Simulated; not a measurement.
# C₈H₁₄O₂: one molecule under many settings

Aim: run C₈H₁₄O₂ under a spread of inputs, and see what each costs and gives.

Program: an electronic-structure code, Gaussian basis. Level of theory: the settings change from run to run. These are calculated values, not measurements.

**1. The relaxed structure**

An earlier PBE0-D4 in a triple-zeta def2 set relaxation fixed the geometry.

SMILES `CCCC(C(C)=O)C(C)=O`, 24 atoms, charge 0, spin multiplicity 1.

Atoms are counted from 1 here; the program's logs count them from 0.

Bond lengths: C1–C2 1.520 Å, C1–H11 1.094 Å, C1–H12 1.092 Å, C1–H13 1.092 Å, C2–C3 1.524 Å, C2–H14 1.094 Å, C2–H15 1.096 Å, C3–C4 1.524 Å, C3–H16 1.095 Å, C3–H17 1.092 Å, C4–C5 1.528 Å, C4–C8 1.530 Å, C4–H18 1.092 Å, C5–C6 1.499 Å, C5–O7 1.205 Å, C6–H19 1.088 Å, C6–H20 1.093 Å, C6–H21 1.095 Å and more. Angles: C2–C1–H11 111.0°, C2–C1–H12 111.9°, C2–C1–H13 111.0°, H11–C1–H12 107.8°, H11–C1–H13 107.6°, H12–C1–H13 107.2°, C1–C2–C3 114.1°, C1–C2–H14 109.3°, C1–C2–H15 109.2°, C3–C2–H14 108.1°, C3–C2–H15 110.0°, H14–C2–H15 105.8°, C2–C3–C4 114.0°, C2–C3–H16 109.2°, C2–C3–H17 110.7°, C4–C3–H16 108.0°, C4–C3–H17 109.0°, H16–C3–H17 105.6° and more.

**2. wB97X/def2-mTZVPP**

This run has charge +1, multiplicity 2, atoms shaken by 0.03 Å, high accuracy.

in.yaml

```yaml
crystal:
  periodic: [false, false, false]
  atoms:
    - {symbol: C, position_ang: [0.250292, -0.703007, -2.703888]}
    - {symbol: C, position_ang: [0.049206, -1.552385, -1.456775]}
    - {symbol: C, position_ang: [-0.815173, -0.853620, -0.388493]}
    - {symbol: C, position_ang: [-0.142222, 0.430854, 0.166011]}
    - {symbol: C, position_ang: [-1.076063, 1.155424, 1.193293]}
    - {symbol: C, position_ang: [-0.968245, 2.615357, 1.256530]}
    - {symbol: O, position_ang: [-1.754916, 0.436961, 1.953344]}
    - {symbol: C, position_ang: [1.184593, 0.178187, 0.875132]}
    - {symbol: C, position_ang: [1.221534, -0.982325, 1.813246]}
    - {symbol: O, position_ang: [2.120580, 0.923266, 0.665501]}
    - {symbol: H, position_ang: [-0.716043, -0.381033, -3.188050]}
    - {symbol: H, position_ang: [0.816078, 0.202402, -2.494731]}
    - {symbol: H, position_ang: [0.769101, -1.219811, -3.505539]}
    - {symbol: H, position_ang: [-0.482733, -2.512931, -1.750647]}
    - {symbol: H, position_ang: [1.006689, -1.872690, -1.029808]}
    - {symbol: H, position_ang: [-1.761073, -0.564579, -0.773303]}
    - {symbol: H, position_ang: [-1.007936, -1.538153, 0.415139]}
    - {symbol: H, position_ang: [0.032363, 1.114480, -0.627004]}
    - {symbol: H, position_ang: [-1.486683, 3.033944, 2.097941]}
    - {symbol: H, position_ang: [0.069846, 2.877319, 1.235732]}
    - {symbol: H, position_ang: [-1.426302, 2.991206, 0.321255]}
    - {symbol: H, position_ang: [1.332136, -1.966480, 1.210556]}
    - {symbol: H, position_ang: [0.382190, -1.010793, 2.416560]}
    - {symbol: H, position_ang: [2.162497, -0.903501, 2.431855]}
basis:
  gaussian: {orbitals: def2-mTZVPP}
total_charge: 1
magnetization: {spin_polarized: true, initial_magnetization: 1}
hamiltonian: {xc: {name: wB97X}}
accuracy: high
```

Launch:

```console
> dft run in.yaml --threads 4 --pin off --events-out ev --progress --plain --max-ram 63488MiB --backend cpu
```

Log:

```text
Functional definition: wB97X
  name "wB97X"
  cite "Chai & Head-Gordon, J. Chem. Phys. 128, 084106 (2008) doi:10.1063/1.2834918"
  cite "Becke, J. Chem. Phys. 107, 8554 (1997) doi:10.1063/1.475007"
  parameter omega = 0.3/bohr
  parameter cx = 0.157706
  parameter cx1 = 0.726479
  parameter cx2 = 1.04760
  parameter cx3 = -5.70635
  parameter cx4 = 13.2794
  parameter css1 = -4.33879
  parameter css2 = 18.2308
  parameter css3 = -31.7430
  parameter css4 = 17.2901
  parameter cos1 = 2.37031
  parameter cos2 = -11.3995
  parameter cos3 = 6.58405
  parameter cos4 = -3.78132
  # The coefficients of nought are those of the uniform gas.
  exchange = spin_sum(e_x_unif_sr(omega)*poly(b97_u_x, 1 - cx, cx1, cx2, cx3, cx4)) + cx*exact_x_sr(omega)
      + exact_x_lr(omega)
  correlation = spin_sum(e_c_pw_same_spin*poly(b97_u_same, 1, css1, css2, css3, css4))
      + integral(e_c_pw_opposite_spin*poly(b97_u_opposite, 1, cos1, cos2, cos3, cos4))
6163 factors; integrals over basis functions are off by at most 7.4e-8 eV
748 factors; integrals over basis functions are off by at most 2.1e-9 eV
mean field evaluation 1: about -12598.9669 eV, gradient 5.2e1 eV
mean field evaluation 2: about -12600.1110 eV, gradient 5.4e1 eV
mean field evaluation 4: about -12609.6811 eV, gradient 3.2e0 eV
mean field evaluation 8: about -12610.1040 eV, gradient 9.1e-1 eV
mean field evaluation 16: about -12610.1216 eV, gradient 8.1e-2 eV
mean field evaluation 32: about -12610.1263 eV, gradient 2.2e-8 eV
mean field -12610.12625585 eV, -463.4135924517 hartree, gradient 2.1e-8 eV, S^2 0.771612; 2 other end points of the search recorded, 0 dependent functions left out
reference -12610.12625182 eV, -463.4135923038 hartree; 39, 38 occupied and 231, 232 virtual orbitals, 6163 factors
Total energy: -12610.12625182 eV, -463.4135923038 hartree
```

Run time: 3.7 min. Hardware: 4 threads of AMD EPYC 7R13, shared host; peak memory 5.1 GiB.

⟨S²⟩ 0.772.

**3. wB97/def2-TZVPP**

in.yaml

```yaml
crystal:
  periodic: [false, false, false]
  atoms:
    - {symbol: C, position_ang: [0.263377, -0.705591, -2.724088]}
    - {symbol: C, position_ang: [0.040580, -1.540451, -1.473191]}
    - {symbol: C, position_ang: [-0.790454, -0.846165, -0.401351]}
    - {symbol: C, position_ang: [-0.152298, 0.421698, 0.154194]}
    - {symbol: C, position_ang: [-1.051013, 1.101983, 1.185316]}
    - {symbol: C, position_ang: [-0.964957, 2.597730, 1.236352]}
    - {symbol: O, position_ang: [-1.759583, 0.461240, 1.920446]}
    - {symbol: C, position_ang: [1.187802, 0.184779, 0.852638]}
    - {symbol: C, position_ang: [1.270607, -0.969202, 1.808977]}
    - {symbol: O, position_ang: [2.115773, 0.929703, 0.657072]}
    - {symbol: H, position_ang: [-0.688473, -0.375846, -3.150752]}
    - {symbol: H, position_ang: [0.864312, 0.183538, -2.519925]}
    - {symbol: H, position_ang: [0.787870, -1.280525, -3.490062]}
    - {symbol: H, position_ang: [-0.466061, -2.471497, -1.745795]}
    - {symbol: H, position_ang: [1.011656, -1.838462, -1.061313]}
    - {symbol: H, position_ang: [-1.766629, -0.577865, -0.819870]}
    - {symbol: H, position_ang: [-1.002237, -1.528712, 0.424075]}
    - {symbol: H, position_ang: [0.059688, 1.142905, -0.637507]}
    - {symbol: H, position_ang: [-1.493972, 2.980938, 2.106894]}
    - {symbol: H, position_ang: [0.081636, 2.914289, 1.246318]}
    - {symbol: H, position_ang: [-1.409213, 3.012683, 0.326123]}
    - {symbol: H, position_ang: [1.299403, -1.909572, 1.251820]}
    - {symbol: H, position_ang: [0.385423, -1.005714, 2.448288]}
    - {symbol: H, position_ang: [2.176755, -0.881885, 2.405330]}
basis:
  gaussian: {orbitals: def2-TZVPP}
hamiltonian: {xc: {name: wB97}}
```

Launch:

```console
> dft run in.yaml --threads 4 --pin off --events-out ev --progress --plain --max-ram 63488MiB --backend cuda --devices 0, --max-vram 37GiB
```

Log, shortened:

```text
Functional definition: wB97
  name "wB97"
  cite "Chai & Head-Gordon, J. Chem. Phys. 128, 084106 (2008) doi:10.1063/1.2834918"
  cite "Becke, J. Chem. Phys. 107, 8554 (1997) doi:10.1063/1.475007"
[...]
  # The coefficients of nought are those of the uniform gas.
[...]
      + integral(e_c_pw_opposite_spin*poly(b97_u_opposite, 1, cos1, cos2, cos3, cos4))
2568 factors; their error is unknown
810 factors; integrals over basis functions are off by at most 1.8e-5 eV
[...]
mean field -12621.75940509 eV, -463.8411028013 hartree, gradient 7.3e-5 eV, S^2 0.000000; 0 other end points of the search recorded, 0 dependent functions left out
reference -12621.75939098 eV, -463.8411022828 hartree; 39, 39 occupied and 467, 467 virtual orbitals, 2568 factors
Total energy: -12621.75939098 eV, -463.8411022828 hartree
```

It took 6.5 s on 1 × H100 (card shared with other runs) with 4 threads of AMD EPYC 7R13, shared host.

**4. B3LYP/cc-pVDZ**

Options: charge +1, multiplicity 2, a grid of angular degree 47, D3(BJ) dispersion.

in.yaml, as its differences from that of step 3:

```diff
@@ -28,3 +28,5 @@
 basis:
-  gaussian: {orbitals: def2-TZVPP}
-hamiltonian: {xc: {name: wB97}}
+  gaussian: {orbitals: cc-pVDZ, final_grid: {core_spheres: 20, valence_spheres: 16, degree: 47}}
+total_charge: 1
+magnetization: {spin_polarized: true, initial_magnetization: 1}
+hamiltonian: {xc: {name: B3LYP}, dispersion: d3bj}
```

Launch:

```console
> dft run in.yaml --threads 4 --pin off --events-out ev --progress --plain --max-ram 63488MiB --backend cpu
```

Log, shortened:

```text
Functional definition: B3LYP
  name "B3LYP"
  cite "Stephens, Devlin, Chabalowski & Frisch, J. Phys. Chem. 98, 11623 (1994) doi:10.1021/j100096a001"
  cite "Becke, Phys. Rev. A 38, 3098 (1988) doi:10.1103/PhysRevA.38.3098"
  cite "Lee, Yang & Parr, Phys. Rev. B 37, 785 (1988) doi:10.1103/PhysRevB.37.785"
  cite "Vosko, Wilk & Nusair, Can. J. Phys. 58, 1200 (1980) doi:10.1139/p80-159"
[...]
2522 factors; their error is unknown
[...]
mean field -12610.55405275 eV, -463.4293136981 hartree, gradient 4.5e-5 eV, S^2 0.762329; 2 other end points of the search recorded, 0 dependent functions left out
reference -12610.55437664 eV, -463.4293256007 hartree; 39, 38 occupied and 171, 172 virtual orbitals, 2522 factors
Total energy: -12611.62527808 eV, -463.4686805030 hartree
```

Run time: 13 s. Hardware: 4 threads of AMD EPYC 7R13, shared host.

⟨S²⟩ 0.762.

**5. B2GP-PLYP/STO-3G**

Set apart from the defaults: unrestricted orbitals, atoms shaken by 0.15 Å, relativity set to scalar.

in.yaml

```yaml
crystal:
  periodic: [false, false, false]
  atoms:
    - {symbol: C, position_ang: [0.406297, -0.657312, -2.560506]}
    - {symbol: C, position_ang: [-0.221372, -1.652546, -1.425053]}
    - {symbol: C, position_ang: [-0.662732, -0.729727, -0.735359]}
    - {symbol: C, position_ang: [-0.184741, 0.240447, 0.330795]}
    - {symbol: C, position_ang: [-1.349974, 0.942904, 1.056539]}
    - {symbol: C, position_ang: [-1.037637, 2.809435, 1.193902]}
    - {symbol: O, position_ang: [-1.889248, 0.709215, 1.804361]}
    - {symbol: C, position_ang: [1.043881, -0.186938, 0.897483]}
    - {symbol: C, position_ang: [1.384087, -0.783057, 1.866831]}
    - {symbol: O, position_ang: [2.070247, 0.845087, 0.713473]}
    - {symbol: H, position_ang: [-0.396537, -0.517355, -2.993181]}
    - {symbol: H, position_ang: [0.854314, 0.222332, -2.667452]}
    - {symbol: H, position_ang: [1.036491, -1.163595, -3.516528]}
    - {symbol: H, position_ang: [-0.346898, -2.407393, -1.784683]}
    - {symbol: H, position_ang: [0.859432, -1.781462, -1.063249]}
    - {symbol: H, position_ang: [-1.816820, -0.326034, -1.067367]}
    - {symbol: H, position_ang: [-1.282496, -1.355756, 0.348323]}
    - {symbol: H, position_ang: [-0.021552, 1.025139, -0.659447]}
    - {symbol: H, position_ang: [-1.495013, 2.717184, 2.126006]}
    - {symbol: H, position_ang: [0.125158, 2.740075, 1.042780]}
    - {symbol: H, position_ang: [-1.586741, 3.072780, 0.337000]}
    - {symbol: H, position_ang: [1.080477, -2.130968, 1.281781]}
    - {symbol: H, position_ang: [0.611086, -1.112832, 2.067854]}
    - {symbol: H, position_ang: [2.054222, -0.946600, 2.623044]}
basis:
  gaussian: {orbitals: STO-3G}
magnetization: {spin_polarized: true, initial_magnetization: 0}
hamiltonian: {xc: {name: B2GP-PLYP}, pseudopotentials: {relativity: scalar}}
output: {forces: true}
```

Launched as before.

Log, shortened:

```text
Functional definition: B2GP-PLYP
  name "B2GP-PLYP"
  cite "Karton, Tarnopolsky, Lamère, Schatz & Martin, J. Phys. Chem. A 112, 12868 (2008) doi:10.1021/jp801805p"
  cite "Becke, Phys. Rev. A 38, 3098 (1988) doi:10.1103/PhysRevA.38.3098"
  cite "Lee, Yang & Parr, Phys. Rev. B 37, 785 (1988) doi:10.1103/PhysRevB.37.785"
[...]
930 factors; integrals over basis functions are off by at most 4.0e-5 eV
[...]
mean field -12396.88456833 eV, -455.5771049759 hartree, gradient 1.5e-6 eV, S^2 0.958958; 11 other end points of the search recorded, 0 dependent functions left out
10 core orbitals not correlated: weight in the atoms' cores, before any rotation towards them, 1.000 or more for the frozen orbitals, at most 0.000 for the correlated occupied ones
reference -12396.88469274 eV, -455.5771095480 hartree; 29, 29 occupied and 25, 25 virtual orbitals, 930 factors
[...]
Atom 14 at     0.859432    -1.781462    -1.063249 Å, force    -1.311232    -1.365042     0.905056 eV/Å
Atom 15 at    -1.816820    -0.326034    -1.067367 Å, force     4.269427    -0.627387     0.155168 eV/Å
Atom 16 at    -1.282496    -1.355756     0.348323 Å, force     1.188967     0.390769    -3.672098 eV/Å
Atom 17 at    -0.021552     1.025139    -0.659447 Å, force     1.328146    -0.552850     4.750579 eV/Å
Atom 18 at    -1.495013     2.717184     2.126006 Å, force    -0.635197     1.652489     2.254440 eV/Å
Atom 19 at     0.125158     2.740075     1.042780 Å, force    -2.858069     1.173100     0.926116 eV/Å
Atom 20 at    -1.586741     3.072780     0.337000 Å, force    -0.971567     1.873353    -1.098205 eV/Å
Atom 21 at     1.080477    -2.130968     1.281781 Å, force     1.840007    -0.371908     0.605142 eV/Å
Atom 22 at     0.611086    -1.112832     2.067854 Å, force   -16.631747    -6.773468     8.286934 eV/Å
Atom 23 at     2.054222    -0.946600     2.623044 Å, force     3.281721     0.511708     1.379468 eV/Å
Dipole moment:    -0.053194    -0.339092    -0.077884 e Å
```

Run time: 18 s. Hardware: 4 threads of AMD EPYC 7R13, shared host.

Largest force 68.932 eV/Å, dipole 1.69 D, ⟨S²⟩ 0.959. The spin excess of 0.96 shows a contaminated determinant.

(Continued in part 2 of 2.)
